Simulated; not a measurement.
# NiHO2: where the electrons are, part 3 of 3

For NiHO2 at its listed geometry, this session asks how the density differs from that of free atoms, which states sit where, how the functional moves the density and how charge passes between sublattices.

DFT PBE+U, scalar-relativistic, plane waves, PAW. Earlier steps stand in the parts before.

## (6) The crystal without its H atoms

The atoms left keep their places in the same cell.

input.yaml reads:

```yaml
crystal:
  lattice:
    - [0.0, -2.852506, 0.0]
    - [-2.675885, 1.426253, 0.0]
    - [1.135468, 0.0, -4.404821]
  atoms:
    - { symbol: Ni, position: [0.997762, 0.995524, 0.002457], spin: 1.2 }
    - { symbol: O, position: [0.598704, 0.197408, 0.774438], spin: 1.0 }
    - { symbol: O, position: [0.395327, 0.790654, 0.224513], spin: 1.0 }
magnetization:
  spin_polarized: true
basis:
  ecutwfc: 500
  fft_grid_basis: typed
kpoints:
  mp_grid: { grid: [12, 12, 6] }
hamiltonian:
  xc: pbe
  hubbard: { sites: [{ species: Ni, l: d, u_eff: 6.2 }] }
  pseudopotentials: { kind: paw }
scf:
  occupations: { method: gaussian, width: 0.1 }
output:
  forces: true
  stress: true
  eigenvalues: true
  bader: true
  write_density: true
  volumetric_format: npy
  populations: true
```

The run is started by

```bash
> dft run input.yaml --threads 2 --pin off --max-ram 4096MiB --backend cpu --events-out ev --progress --plain --runs-dir out
```

Output, shortened:

```text
Warning: RAYON_NUM_THREADS=2 ignored (pool sized by the plan → 2); use --threads N
Ni: projections on atomic orbitals take those of the free atom [Ne] 3s2 3p6 3d8 4s2, of charge +0.00 (hamiltonian.pseudopotentials.projection_atoms); the dataset's partial waves leave at most 1.6e-6 of an orbital's norm unspanned inside its sphere
O: projections on atomic orbitals take those of the free atom [He] 2s2 2p4, of charge +0.00 (hamiltonian.pseudopotentials.projection_atoms); the dataset's partial waves leave at most 1.9e-8 of an orbital's norm unspanned inside its sphere
[...]
Pseudopotentials: kind: paw
[...]
WARN: the starting moments were not kept: 2 of 3 ended reversed and 1 kept their direction, counting a site from 0.1 μB. The largest reversed, site 1 (counted from 0, in the order of the report's site_moments_mub), started with +1.0 μB and closes at -5.3e-1 μB in its sphere. The net [...]
       -4.763191       0.000000      -4.913849
  P = ⅓ Tr σ = -4.1633 GPa (-41.633 kbar)
--- Band table (eV; the first three rows and the last of 484) ---
[... band rows left out ...]
[...]
Occupation matrices written to <dir>
--- Löwdin populations: 3 sites ---
  site symbol       q [e]    m [muB]
     0     Ni     16.7251     1.1565
     1      O      6.5774    -0.5986
     2      O      6.5838    -0.5755
  spilling = 0.003793 (of n_electrons = 30.000000)
--- Bader charges: 3 sites ---
  site symbol  charge [e]  shift [e]    m [muB]
     0     Ni      1.3681     0.0100     1.1524
     1      O     -0.6797     0.0048    -0.5865
     2      O     -0.6884     0.0053    -0.5659
  estimated error of the sums over rays = 1.7e-4 e
```

Run time: 2.8 min. Hardware: 2 threads of Arm Neoverse N1, shared host; peak memory 1.4 GiB.

## (7) The H sublattice alone

The atoms left keep their places in the same cell.

input.yaml reads:

```yaml
crystal:
  lattice:
    - [0.0, -2.852506, 0.0]
    - [-2.675885, 1.426253, 0.0]
    - [1.135468, 0.0, -4.404821]
  atoms:
    - { symbol: H, position: [0.508207, 0.016414, 0.531842], spin: 1.0 }
magnetization:
  spin_polarized: true
basis:
  ecutwfc: 500
  fft_grid_basis: typed
kpoints:
  mp_grid: { grid: [12, 12, 6] }
hamiltonian:
  xc: pbe
  pseudopotentials: { kind: paw }
scf:
  occupations: { method: gaussian, width: 0.1 }
output:
  forces: true
  stress: true
  eigenvalues: true
  bader: true
  write_density: true
  volumetric_format: npy
  populations: true
```

The run is started by

```bash
> dft run input.yaml --threads 2 --pin off --max-ram 4096MiB --backend cpu --events-out ev --progress --plain --runs-dir out
```

Output, shortened:

```text
Warning: RAYON_NUM_THREADS=2 ignored (pool sized by the plan → 2); use --threads N
[...]
[... 3 set-up lines as earlier in the session ...]
[...]
Crystal: 1 atoms, lattice volume = 33.622 Å³
Basis set: ecut = 500 eV, 859 PW (Γ), exchange–correlation on 48×48×72 points (8 copies of the dense FFT grid, shifted against one another)
[...]
        0.001816       0.000000       0.003282
  P = ⅓ Tr σ = 0.7178 GPa (7.178 kbar)
--- Band table (eV; the first three rows and the last of 484) ---
  k-point 0 ↑: bands = ["-8.2869", "2.1398", "3.8344", "11.1450", "15.6499"]
[...]
--- Löwdin populations: 1 site ---
  site symbol       q [e]    m [muB]
     0      H      0.9980     0.9980
  spilling = 0.002045 (of n_electrons = 1.000000)
--- Bader charges: 1 site ---
  site symbol  charge [e]  shift [e]    m [muB]
     0      H      0.0000     0.0000     1.0000
  estimated error of the sums over rays = 9.3e-7 e
```

Wall time 49 s (2 threads of Arm Neoverse N1, shared host); peak memory 0.35 GiB.

## (8) Outcome

The summary covers parts 1 to 3.

| quantity | value |
| --- | --- |
| gap on the mesh | none (metal) |
| pressure | 4.3 GPa |
| Bader charges | Ni +1.38, H +0.62, O -1.05 to -0.95 e |
| moment | 1.00 μB/cell |
| the states at the Fermi level | O 2p (75 %) and Ni 3d (25 %) |
| with r2SCAN+U | gap none (metal), 2.0 GPa, 5.2 min against 2.5 min |

In words: H–O (1.09 Å): Δρ is +0.46 e/Å³ at the midpoint, with a peak of 0.5 e/Å³ 0.4 Å from H: charge gathers in the bond, as in covalent bonding. Ni–O (1.91 Å): Δρ is +0.04 e/Å³ at the midpoint. 
